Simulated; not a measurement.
# MoS2: other elements on the same sites

Aim: put other elements on the sites of MoS2 (S → Te; Mo → Ru), relax each crystal within the symmetry of the start, and see how size, gap and stability follow.

Method: DFT PBEsol, scalar-relativistic, plane waves, PAW.

1 further run of the same task is left out (set aside as unsound or not needed).

## (1) The starting structure

It takes space group R3m (No. 160, trigonal). Conventional cell: a = 3.143 Å, b = 3.143 Å, c = 18.855 Å, α = 90.00°, β = 90.00°, γ = 120.00°. Mo (site symmetry 3m) is surrounded by 6 S at 2.39 Å. S (site symmetry 3m) is surrounded by 3 Mo at 2.39 Å.

As a file:

```cif
data_structure
_symmetry_space_group_name_H-M 'P 1'
_symmetry_Int_Tables_number 1
_cell_length_a 6.5418
_cell_length_b 6.5418
_cell_length_c 6.5418
_cell_angle_alpha 27.800
_cell_angle_beta 27.800
_cell_angle_gamma 27.800
_cell_volume 53.77
loop_
_atom_site_label
_atom_site_type_symbol
_atom_site_fract_x
_atom_site_fract_y
_atom_site_fract_z
_atom_site_occupancy
Mo1 Mo 0.99977 0.99977 0.99977 1
S1 S 0.41575 0.41575 0.41575 1
S2 S 0.25048 0.25048 0.25048 1
```

It goes back to an entry of the Materials Project, which need not be the stable form.

It is the result of an earlier relaxation at this level (volume 17.92 Å³/atom; gap on the mesh: 1.01 eV).

## (2) The gap over the whole zone

Contents of input.yaml:

```yaml
crystal:
  lattice:
    - [1.5715348714, 0.907326081, 6.2850592889]
    - [-1.5715348714, 0.907326081, 6.2850592889]
    - [0.0, -1.8146521621, 6.2850592889]
  atoms:
    - { symbol: Mo, position: [0.9997682906, 0.9997682906, 0.9997682906] }
    - { symbol: S, position: [0.4157504955, 0.4157504955, 0.4157504955] }
    - { symbol: S, position: [0.2504822139, 0.2504822139, 0.2504822139] }
basis:
  ecutwfc: 420
kpoints:
  mp_grid: { grid: [12, 12, 12] }
  band_path: { path: [VBM, CBM], npoints: 2 }
hamiltonian:
  xc: pbesol
scf:
  occupations: { method: gaussian, width: 0.02 }
output:
  forces: true
  stress: true
  eigenvalues: true
checkpoint:
  read: start.run
  write: ck
  compress: false
  write_wavefunctions: false
  write_every: 100000
```

Run with:

```sh
> dft run input.yaml --threads 1 --pin off --max-ram 2560MiB --backend cpu --events-out ev --progress --plain --runs-dir out
```

The log of the run, cut to the lines that bear on the results:

```text
[...]
SCF converged after 2 iterations
Free energy (F): -6670.167980 eV
[...]
E sigma→0 (E₀):  -6670.167980 eV
Fermi energy:    11.171494 eV
[...]
--- Forces (eV/Å), atoms counted from 1 ---
  atom   1  Mo     0.00000000    -0.00000000     0.00007553
  atom   2  S     -0.00000000    -0.00000000     0.00082029
  atom   3  S      0.00000000     0.00000000    -0.00089717
[...]
--- Stress (GPa, compression-positive) ---
        0.002774       0.000000       0.000000
        0.000000       0.002774      -0.000000
        0.000000      -0.000000       0.006377
  P = ⅓ Tr σ = 0.0040 GPa (0.040 kbar)
--- Band table (eV; the first three rows and the last of 189) ---
  k-point 0: bands = ["-50.6501", "-24.8571", "-24.5927", "-24.5927", "-4.2883", "-2.6492", "3.8206", "7.4336", "7.4336", "8.5737", "8.5737", "9.3446", "9.5145", "12.8936", "12.8936", "13.2615", "13.2615"]
[...]
```

Wall time 34 s (1 thread of Intel Xeon Platinum 8259CL at 2.50GHz (Skylake/Cascade Lake), shared host); peak memory 0.52 GiB.

start.run is the saved state of the run that this one goes on from.

Valence top (0.500, 0.500, 0.500), conduction bottom (-0.180, 0.000, 0.180) in fractional k; the gap is 0.990 eV.

## (3) The substitution S → Te

The start of Te2Mo: fractional positions of relaxed MoS2, cell scaled by 1.119, a guess from tabulated radii.

## (4) Probe: one point at the start (Te2Mo)

Contents of input.yaml:

```yaml
crystal:
  lattice:
    - [1.7578649567, 1.0149038059, 7.0302515557]
    - [-1.7578649567, 1.0149038059, 7.0302515557]
    - [0.0, -2.0298076119, 7.0302515557]
  atoms:
    - { symbol: Mo, position: [0.9997682906, 0.9997682906, 0.9997682906] }
    - { symbol: Te, position: [0.4157504955, 0.4157504955, 0.4157504955] }
    - { symbol: Te, position: [0.2504822139, 0.2504822139, 0.2504822139] }
basis:
  ecutwfc: 420
kpoints:
  mp_grid: { grid: [6, 6, 6] }
hamiltonian:
  xc: pbesol
scf:
  occupations: { method: gaussian, width: 0.1 }
output:
  forces: true
  stress: true
  eigenvalues: true
```

Run with:

```sh
> dft run input.yaml --threads 1 --pin off --max-ram 2560MiB --backend cpu --events-out ev --progress --plain --runs-dir out
```

The log of the run, cut to the lines that bear on the results:

```text
Warning: RAYON_NUM_THREADS=1 ignored (pool sized by the plan → 1); use --threads N
[...]
Pseudopotentials: kind: paw
Pseudopotential: Mo, paw, valence charge 14, recommended cutoff 420 eV (normal), Mo.paw
Pseudopotential: Te, paw, valence charge 16, recommended cutoff 420 eV (normal), Te.paw
Functional definition: PBEsol
[...]
Crystal: 3 atoms, lattice volume = 75.255 Å³
[...]
E sigma→0 (E₀):  -18701.299272 eV
Fermi energy:    12.670355 eV
[...]
--- Forces (eV/Å), atoms counted from 1 ---
  atom   1  Mo     0.00000000     0.00000000    -0.01128761
  atom   2  Te     0.00000000    -0.00000000     0.82160682
  atom   3  Te    -0.00000000     0.00000000    -0.81032890
[...]
--- Stress (GPa, compression-positive) ---
        1.481862       0.000000       0.000000
        0.000000       1.481862      -0.000000
        0.000000      -0.000000       5.685524
  P = ⅓ Tr σ = 2.8831 GPa (28.831 kbar)
--- Band table (eV; the first three rows and the last of 32) ---
[...]
```

Wall time 7.1 s (1 thread of Intel Xeon Platinum 8259CL at 2.50GHz (Skylake/Cascade Lake), shared host); peak memory 0.37 GiB.

The probe gives pressure 2.9 GPa, largest force 0.82 eV/Å, gap on this mesh 0.76 eV. Stress or forces are large, so a loose relaxation on a coarse mesh comes first.

(Part 1 of 4 ends here.)
